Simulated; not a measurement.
# AlGe+ (triplet): correlated methods under varied settings

What do other methods and options give for AlGe+ (triplet) at this geometry, and how long do they take?

Method: the settings change from run to run; program: unnamed code, Gaussian basis.

10 further runs of the same task are left out: 3 that didn't finish, 7 set aside as unsound or not needed. Runs told in other sessions of the task aren't counted.

## 1. What is computed

The geometry is a PBE0/def2-TZVP stationary point (not a proven minimum) of the parent state, kept for this charge and spin. No spin-orbit coupling is included. The filled d shell of Ge may be among the frozen orbitals whatever the setting's name suggests.

2 atoms, charge 1, spin multiplicity 3.

Atoms are counted from 1 here; the program's logs count them from 0.

Bond lengths: Ge1–Al2 2.446 Å.

## 2. BCCD(T)/6-31G

File in.yaml:

```yaml
crystal:
  periodic: [false, false, false]
  atoms:
    - {symbol: Ge, position_ang: [0.000000, 0.000000, 0.000000]}
    - {symbol: Al, position_ang: [0.000000, 0.000000, 2.446378]}
basis:
  gaussian: {orbitals: 6-31G}
total_charge: 1
magnetization: {spin_polarized: false, initial_magnetization: 2}
hamiltonian: {xc: {name: PBE}}
correlation: {method: bccd_t, electrons: valence}
```

The run is started by

```
> dft run in.yaml --threads 1 --pin off --events-out ev --progress --plain --max-ram 2393MiB
```

Log, cut to the lines that bear on the results:

```text
Functional definition: PBE
  name "PBE"
  cite "Perdew, Burke & Ernzerhof, Phys. Rev. Lett. 77, 3865 (1996) doi:10.1103/PhysRevLett.77.3865"
  parent pbe
[...]
388 factors; integrals over basis functions are off by at most 3.5e-4 eV
[...]
mean field -63083.14992060 eV, -2318.2630002874 hartree, gradient 2.0e-6 eV, S^2 2.000000; 12 other end points of the search recorded, 0 dependent functions left out
[...]
14 core orbitals not correlated: weight in the atoms' cores, before any rotation towards them, 1.000 or more for the frozen orbitals, at most 0.000 for the correlated occupied ones
reference -63037.95446505 eV, -2316.6020979304 hartree; 9, 7 occupied and 19, 21 virtual orbitals, 388 factors
second order -6.05777742 eV of doubles, -0.27725791 eV of singles
cycle   1  -6.11329316 eV  change    2.2e-1 eV  update   8.3e-2
[...]
cycle  50  -6.39827804 eV  change    1.6e-5 eV  update   6.0e-6
perturbative correction -0.13921885 eV, -0.0051161985 hartree
Total energy: -63044.49196194 eV, -2316.8423465098 hartree
```

Wall time 10 s (1 thread of INTEL XEON PLATINUM 8581C at 2.10GHz, shared host).

From the report: correlation -6.5375 eV; largest double amplitude 0.16.

## 3. CASCI(4,5)/6-31G

Edit in.yaml of step 2 so:

```diff
@@ -9,3 +9,3 @@
 magnetization: {spin_polarized: false, initial_magnetization: 2}
-hamiltonian: {xc: {name: PBE}}
-correlation: {method: bccd_t, electrons: valence}
+correlation: {active_space: {window: {electrons: 4, orbitals: 5}, fixed_orbitals: true, states: [{multiplicity: 3, weights: [0.5, 1]}]}}
+scf: {lower_state_search: off}
```

The command is unchanged.

Log, cut to the lines that bear on the results:

```text
Functional definition: HF
  name "HF"
  cite "Fock, Z. Phys. 61, 126 (1930) doi:10.1007/BF01340294"
  parent pbe
[...]
661 factors; integrals over basis functions are off by at most 1.7e-7 eV
[...]
mean field -63038.41046896 eV, -2316.6188557649 hartree, gradient 2.6e-6 eV, S^2 2.000000; 0 other end points of the search recorded, 0 dependent functions left out
reference -63038.41046896 eV, -2316.6188557649 hartree; 23, 21 occupied and 19, 21 virtual orbitals, 661 factors
state -63038.99571619 eV, -2316.6403632041 hartree
state -63038.67797505 eV, -2316.6286864323 hartree
WARN: the results are in doubt because the space or a class takes a part of the degenerate orbitals at -4.0768 eV
Total energy: -63038.78388876 eV, -2316.6325786896 hartree
In doubt: the space or a class takes a part of the degenerate orbitals at -4.0768 eV
Checks for a lower state left out: stability, starts, cluster_reference, orbital_swaps, neighbouring_geometries, increment
```

Wall time 0.51 s (1 thread of INTEL XEON PLATINUM 8581C at 2.10GHz, shared host).

From the report: 24 determinants; active occupations (of the averaged states) 1.94, 0.99, 0.70, 0.34, 0.03. Mind the lines of doubt at the end of the log.

## 4. CASSCF(4,4)/cc-pVDZ

File in.yaml:

```yaml
crystal:
  periodic: [false, false, false]
  atoms:
    - {symbol: Ge, position_ang: [0.000000, 0.000000, 0.000000]}
    - {symbol: Al, position_ang: [0.000000, 0.000000, 2.446378]}
basis:
  gaussian: {orbitals: cc-pVDZ, fitting: {mean_field: def2-universal-jkfit}}
total_charge: 1
magnetization: {spin_polarized: false, initial_magnetization: 2}
correlation: {active_space: {window: {electrons: 4, orbitals: 4}, states: [{multiplicity: 3, weights: [1, 1]}, {multiplicity: 5, weights: [1]}], root: 1}}
```

Same command.

Log:

```text
Functional definition: HF
  name "HF"
  cite "Fock, Z. Phys. 61, 126 (1930) doi:10.1007/BF01340294"
  parent pbe
  exchange = exact_x
  correlation = 0
394 factors; integrals over basis functions are off by at most 5.1e-2 eV
mean field evaluation 1: about -63047.0253 eV, gradient 7.2e0 eV
mean field evaluation 2: about -63047.2437 eV, gradient 3.6e0 eV
mean field evaluation 4: about -63047.3784 eV, gradient 4.8e-1 eV
mean field evaluation 8: about -63047.4017 eV, gradient 2.9e-1 eV
mean field evaluation 16: about -63047.0253 eV, gradient 7.2e0 eV
mean field evaluation 32: about -63047.5788 eV, gradient 6.0e-4 eV
mean field evaluation 64: about -63047.5776 eV, gradient 1.5e-1 eV
mean field -63047.57880071 eV, -2316.9557857422 hartree, gradient 2.2e-6 eV, S^2 2.000000; 11 other end points of the search recorded, 0 dependent functions left out
reference -63047.57880071 eV, -2316.9557857422 hartree; 23, 21 occupied and 22, 24 virtual orbitals, 394 factors
state -63047.88473145 eV, -2316.9670284897 hartree
state -63047.57816026 eV, -2316.9557622061 hartree
state -63046.30276359 eV, -2316.9088922429 hartree
Total energy: -63047.57816026 eV, -2316.9557622061 hartree
```

Wall time 6 s (1 thread of INTEL XEON PLATINUM 8581C at 2.10GHz, shared host).

From the report: 36 determinants; active occupations (of the averaged states) 1.60, 1.00, 0.73, 0.67.

## 5. MP2 on UHF/cc-pVDZ

File in.yaml:

```yaml
crystal:
  periodic: [false, false, false]
  atoms:
    - {symbol: Ge, position_ang: [0.000000, 0.000000, 0.000000]}
    - {symbol: Al, position_ang: [0.000000, 0.000000, 2.446378]}
basis:
  gaussian: {orbitals: cc-pVDZ}
total_charge: 1
magnetization: {spin_polarized: true, initial_magnetization: 2}
correlation: {method: mp2, electrons: valence}
output: {forces: true}
```

Launched as before.

Log, cut to the lines that bear on the results:

```text
Functional definition: HF
  name "HF"
  cite "Fock, Z. Phys. 61, 126 (1930) doi:10.1007/BF01340294"
  parent pbe
[...]
511 factors; integrals over basis functions are off by at most 6.6e-4 eV
[...]
mean field -63047.78710002 eV, -2316.9634406008 hartree, gradient 1.8e-6 eV, S^2 2.039502; 11 other end points of the search recorded, 0 dependent functions left out
14 core orbitals not correlated: weight in the atoms' cores, before any rotation towards them, 1.000 or more for the frozen orbitals, at most 0.000 for the correlated occupied ones
reference -63047.78710002 eV, -2316.9634406008 hartree; 9, 7 occupied and 22, 24 virtual orbitals, 511 factors
second order -2.46024866 eV of doubles, -0.00000000 eV of singles
[...]
Total energy: -63050.24734868 eV, -2317.0538530714 hartree
Atom 0 at     0.000000     0.000000     0.000000 Å, force     0.000000     0.000000    -2.184192 eV/Å
Atom 1 at     0.000000     0.000000     2.446378 Å, force    -0.000000    -0.000000     2.184192 eV/Å
Dipole moment:     0.000000    -0.000000     0.701780 e Å
```

Wall time 2.9 s (1 thread of INTEL XEON PLATINUM 8581C at 2.10GHz, shared host).

From the report: ⟨S²⟩ of the determinant 2.040 (pure triplet: 2.00).

## 6. CASSCF(2,4)/6-31G*

File in.yaml:

```yaml
crystal:
  periodic: [false, false, false]
  atoms:
    - {symbol: Ge, position_ang: [0.000000, 0.000000, 0.000000]}
    - {symbol: Al, position_ang: [0.000000, 0.000000, 2.446378]}
basis:
  gaussian: {orbitals: "6-31G*"}
total_charge: 1
magnetization: {spin_polarized: false, initial_magnetization: 2}
hamiltonian: {pseudopotentials: {relativity: scalar}}
correlation: {active_space: {window: {electrons: 2, orbitals: 4}, states: [{multiplicity: 3, weights: [0.5, 1]}], root: 0}}
```

The command is unchanged.

Log, cut to the lines that bear on the results:

```text
Functional definition: HF
  name "HF"
  cite "Fock, Z. Phys. 61, 126 (1930) doi:10.1007/BF01340294"
  parent pbe
[...]
815 factors; integrals over basis functions are off by at most 9.4e-8 eV
[...]
mean field -63524.66334257 eV, -2334.4883192760 hartree, gradient 1.3e-6 eV, S^2 2.000000; 11 other end points of the search recorded, 0 dependent functions left out
reference -63524.66334257 eV, -2334.4883192760 hartree; 23, 21 occupied and 31, 33 virtual orbitals, 815 factors
state -63524.66097865 eV, -2334.4882324037 hartree
state -63524.66097865 eV, -2334.4882324037 hartree
an earlier search ended where averaged states of different weights were degenerate, so these states were given the mean of their weights and the orbitals were optimised with it
Total energy: -63524.66097865 eV, -2334.4882324037 hartree
Relativity: scalar
```

Wall time 17 s (1 thread of INTEL XEON PLATINUM 8581C at 2.10GHz, shared host).

From the report: 16 determinants; active occupations (of the averaged states) 1.00, 0.50, 0.50, 0.00.

## 7. CCSDT on UHF/STO-3G

File in.yaml:

```yaml
crystal:
  periodic: [false, false, false]
  atoms:
    - {symbol: Ge, position_ang: [0.000000, 0.000000, 0.000000]}
    - {symbol: Al, position_ang: [0.000000, 0.000000, 2.446378]}
basis:
  gaussian: {orbitals: STO-3G}
total_charge: 1
magnetization: {spin_polarized: true, initial_magnetization: 2}
correlation: {method: ccsdt, electrons: all}
```

Same command.

Log, cut to the lines that bear on the results:

```text
Functional definition: HF
  name "HF"
  cite "Fock, Z. Phys. 61, 126 (1930) doi:10.1007/BF01340294"
  parent pbe
[...]
352 factors; integrals over basis functions are off by at most 3.4e-8 eV
[...]
mean field -62329.00244549 eV, -2290.5485917566 hartree, gradient 1.8e-6 eV, S^2 2.028587; 12 other end points of the search recorded, 0 dependent functions left out
determinant -62329.00244549 eV, -2290.5485917566 hartree, with singles and doubles -62330.65904836 eV, -2290.6094707890 hartree
determinant -62328.55391803 eV, -2290.5321086765 hartree, with singles and doubles -62330.21180639 eV, -2290.5930349500 hartree
determinant -62325.04268306 eV, -2290.4030731712 hartree, with singles and doubles -62326.98083720 eV, -2290.4742990222 hartree
determinant -62329.00244549 eV, -2290.5485917566 hartree, with singles and doubles -62330.65926816 eV, -2290.6094788664 hartree
determinant -62328.55391803 eV, -2290.5321086765 hartree, with singles and doubles -62330.24167081 eV, -2290.5941324469 hartree
reference -62329.00244549 eV, -2290.5485917566 hartree; 23, 21 occupied and 4, 6 virtual orbitals, 352 factors
second order -1.04616065 eV of doubles, -0.00000000 eV of singles
cycle   1  -1.37033075 eV  change   -3.2e-1 eV  update   7.2e-2
[...]
cycle  21  -1.68017430 eV  change   -1.8e-7 eV  update   2.6e-6
Total energy: -62330.68261979 eV, -2290.6103370231 hartree
```

Run time: 16 s. Hardware: 1 thread of INTEL XEON PLATINUM 8581C at 2.10GHz, shared host; peak memory 0.29 GiB.

From the report: ⟨S²⟩ of the determinant 2.029 (pure triplet: 2.00); correlation -1.6802 eV; T1 0.007; largest double amplitude 0.11.

## 8. CCSDT(Q) on ROHF/cc-pVDZ

File in.yaml:

```yaml
crystal:
  periodic: [false, false, false]
  atoms:
    - {symbol: Ge, position_ang: [0.000000, 0.000000, 0.000000]}
    - {symbol: Al, position_ang: [0.000000, 0.000000, 2.446378]}
basis:
  gaussian: {orbitals: cc-pVDZ}
total_charge: 1
magnetization: {spin_polarized: false, initial_magnetization: 2}
correlation: {method: ccsdt_q, electrons: outside_noble_gas}
accuracy: high
```

Launched as before.

Log, cut to the lines that bear on the results:

```text
Functional definition: HF
  name "HF"
  cite "Fock, Z. Phys. 61, 126 (1930) doi:10.1007/BF01340294"
  parent pbe
[...]
846 factors; integrals over basis functions are off by at most 4.4e-9 eV
[...]
mean field -63047.58018178 eV, -2316.9558364956 hartree, gradient 4.5e-9 eV, S^2 2.000000; 14 other end points of the search recorded, 0 dependent functions left out
[...]
determinant -63047.58018178 eV, -2316.9558364956 hartree, with singles and doubles -63050.57216916 eV, -2317.0657900039 hartree
determinant -63047.38710673 eV, -2316.9487411183 hartree, with singles and doubles -63050.56204490 eV, -2317.0654179440 hartree
determinant -63044.81887247 eV, -2316.8543602501 hartree, with singles and doubles -63047.90918196 eV, -2316.9679270293 hartree
determinant -63044.40377386 eV, -2316.8391056576 hartree, with singles and doubles -63047.30145425 eV, -2316.9455934479 hartree
determinant -63047.58018178 eV, -2316.9558364956 hartree, with singles and doubles -63050.57177622 eV, -2317.0657755636 hartree
determinant -63047.38710673 eV, -2316.9487411183 hartree, with singles and doubles -63050.56175175 eV, -2317.0654071713 hartree
[...]
19 core orbitals not correlated: weight in the atoms' cores, before any rotation towards them, 1.000 or more for the frozen orbitals, at most 0.000 for the correlated occupied ones
reference -63047.38710673 eV, -2316.9487411183 hartree; 4, 2 occupied and 22, 24 virtual orbitals, 846 factors
second order -2.37995157 eV of doubles, -0.05640813 eV of singles
cycle   1  -2.92443135 eV  change   -4.9e-1 eV  update   9.3e-2
[...]
cycle  34  -3.37389568 eV  change  -3.7e-10 eV  update  4.5e-10
perturbative correction -0.01023719 eV, -0.0003762096 hartree
Total energy: -63050.77123959 eV, -2317.0731057073 hartree
```

Run time: 13 s. Hardware: 1 thread of INTEL XEON PLATINUM 8581C at 2.10GHz, shared host.

From the report: correlation -3.3841 eV; T1 0.044; largest double amplitude 0.17.

## 9. MP2 on UHF/cc-pVDZ

File in.yaml:

```yaml
crystal:
  periodic: [false, false, false]
  atoms:
    - {symbol: Ge, position_ang: [0.000000, 0.000000, 0.000000]}
    - {symbol: Al, position_ang: [0.000000, 0.000000, 2.446378]}
basis:
  gaussian: {orbitals: cc-pVDZ}
total_charge: 1
magnetization: {spin_polarized: true, initial_magnetization: 2}
hamiltonian: {pseudopotentials: {relativity: scalar}}
correlation: {method: mp2, electrons: all}
```

The command is unchanged.

Log:

```text
Functional definition: HF
  name "HF"
  cite "Fock, Z. Phys. 61, 126 (1930) doi:10.1007/BF01340294"
  parent pbe
  exchange = exact_x
  correlation = 0
511 factors; integrals over basis functions are off by at most 6.6e-4 eV
mean field evaluation 1: about -63523.4518 eV, gradient 6.5e0 eV
mean field evaluation 2: about -63523.4845 eV, gradient 6.5e0 eV
mean field evaluation 4: about -63524.0243 eV, gradient 8.6e-1 eV
mean field evaluation 8: about -63524.0830 eV, gradient 4.4e-1 eV
mean field evaluation 16: about -63524.1779 eV, gradient 1.5e-3 eV
mean field evaluation 32: about -63524.3473 eV, gradient 2.2e-6 eV
mean field evaluation 64: about -63524.1780 eV, gradient 5.6e-6 eV
mean field evaluation 96: about -63524.1711 eV, gradient 1.6e-1 eV
mean field -63524.34727553 eV, -2334.4767040267 hartree, gradient 2.5e-6 eV, S^2 2.039901; 9 other end points of the search recorded, 0 dependent functions left out
reference -63524.34727553 eV, -2334.4767040267 hartree; 23, 21 occupied and 22, 24 virtual orbitals, 511 factors
second order -2.80329209 eV of doubles, -0.00000000 eV of singles
Total energy: -63527.15056763 eV, -2334.5797231111 hartree
Relativity: scalar
```

It took 2.4 s on 1 thread of INTEL XEON PLATINUM 8581C at 2.10GHz, shared host.

From the report: ⟨S²⟩ of the determinant 2.040 (pure triplet: 2.00).

## 10. NEVPT2(2,9)/def2-SVP

File in.yaml:

```yaml
crystal:
  periodic: [false, false, false]
  atoms:
    - {symbol: Ge, position_ang: [0.000000, 0.000000, 0.000000]}
    - {symbol: Al, position_ang: [0.000000, 0.000000, 2.446378]}
basis:
  gaussian: {orbitals: def2-SVP, point_charges: [{charge: 0.50, position_ang: [2.598, -0.880, -0.717]}]}
total_charge: 1
magnetization: {spin_polarized: false, initial_magnetization: 2}
correlation: {method: sc_nevpt2, electrons: outside_noble_gas, active_space: {window: {electrons: 2, orbitals: 9}}}
```

Same command.

Log, cut to the lines that bear on the results:

```text
Functional definition: HF
  name "HF"
  cite "Fock, Z. Phys. 61, 126 (1930) doi:10.1007/BF01340294"
  parent pbe
[...]
471 factors; integrals over basis functions are off by at most 8.2e-4 eV
[...]
mean field -63037.22556502 eV, -2316.5753113483 hartree, gradient 1.5e-6 eV, S^2 2.000000; 11 other end points of the search recorded, 0 dependent functions left out
reference -63037.22556502 eV, -2316.5753113483 hartree; 23, 21 occupied and 27, 29 virtual orbitals, 471 factors
state -63037.34266995 eV, -2316.5796148751 hartree
state -63037.34266995 eV, -2316.5796148751 hartree; corrected -63039.46208237 eV, -2316.6575018450 hartree
WARN: 1 active orbitals are nearly empty or full. The corrections depend on them more than the energy does, and are more stable in an active space without them
Total energy: -63039.46208237 eV, -2316.6575018450 hartree
```

Run time: 16 s. Hardware: 1 thread of INTEL XEON PLATINUM 8581C at 2.10GHz, shared host.

From the report: 81 determinants; active occupations 0.99, 0.99, 0.00, 0.00, 0.00, 0.00, 0.00, 0.00, 0.00. The report marks this result as in doubt.

## 11. The runs in one table

Where basis and cores are those of an earlier FCI/cc-pVDZ run (-63050.7701 eV), and the records show the same count of frozen orbitals and kind of state, the miss against it is given; a blank cell means that this couldn't be shown. † marks a result that the program doubts.

```tsv
level	correlated	functions	energy (eV)	from FCI (meV)	time
BCCD(T)/6-31G (on PBE orbitals)	valence	42	-63044.4920		10 s
CASCI(4,5)/6-31G (mean of several states) †		42	-63038.7839		0.51 s
CASSCF(4,4)/cc-pVDZ (excited root 1 of an average)		45	-63047.5782		6 s
MP2 on UHF/cc-pVDZ	valence	45	-63050.2473		2.9 s
CASSCF(2,4)/6-31G* (lowest root of an average, relativity set)		54	-63524.6610		17 s
CCSDT on UHF/STO-3G	all	27	-62330.6826		16 s
CCSDT(Q) on ROHF/cc-pVDZ	outside noble gas	45	-63050.7712	-1.1	13 s
MP2 on UHF/cc-pVDZ (relativity set)	all	45	-63527.1506		2.4 s
NEVPT2(2,9)/def2-SVP (beside a point charge) †	outside noble gas	50	-63039.4621		16 s
```

## 12. Outcome

| quantity | value |
| --- | --- |
| runs | 9 |
| quickest | CASCI(4,5)/6-31G (mean of several states) †, 0.51 s |
| slowest | CASSCF(2,4)/6-31G* (lowest root of an average, relativity set), 17 s |

What this shows: Total energies in different bases, with other cores or another treatment of relativity can't be set against each other. «valence» and «outside noble gas» are the program's key words; the logs give how many orbitals each freezes, and for Ga to Kr the 3d shell needn't follow the word's plain sense. CASSCF(2,4)/6-31G* (lowest root of an average, relativity set) took 32 times as long as CASCI(4,5)/6-31G (mean of several states) †; the jobs differ in more than the method.

Hardware for the timed runs behind this: one thread of Intel Xeon Platinum 8581C. The machines were shared, and the program was a development build.
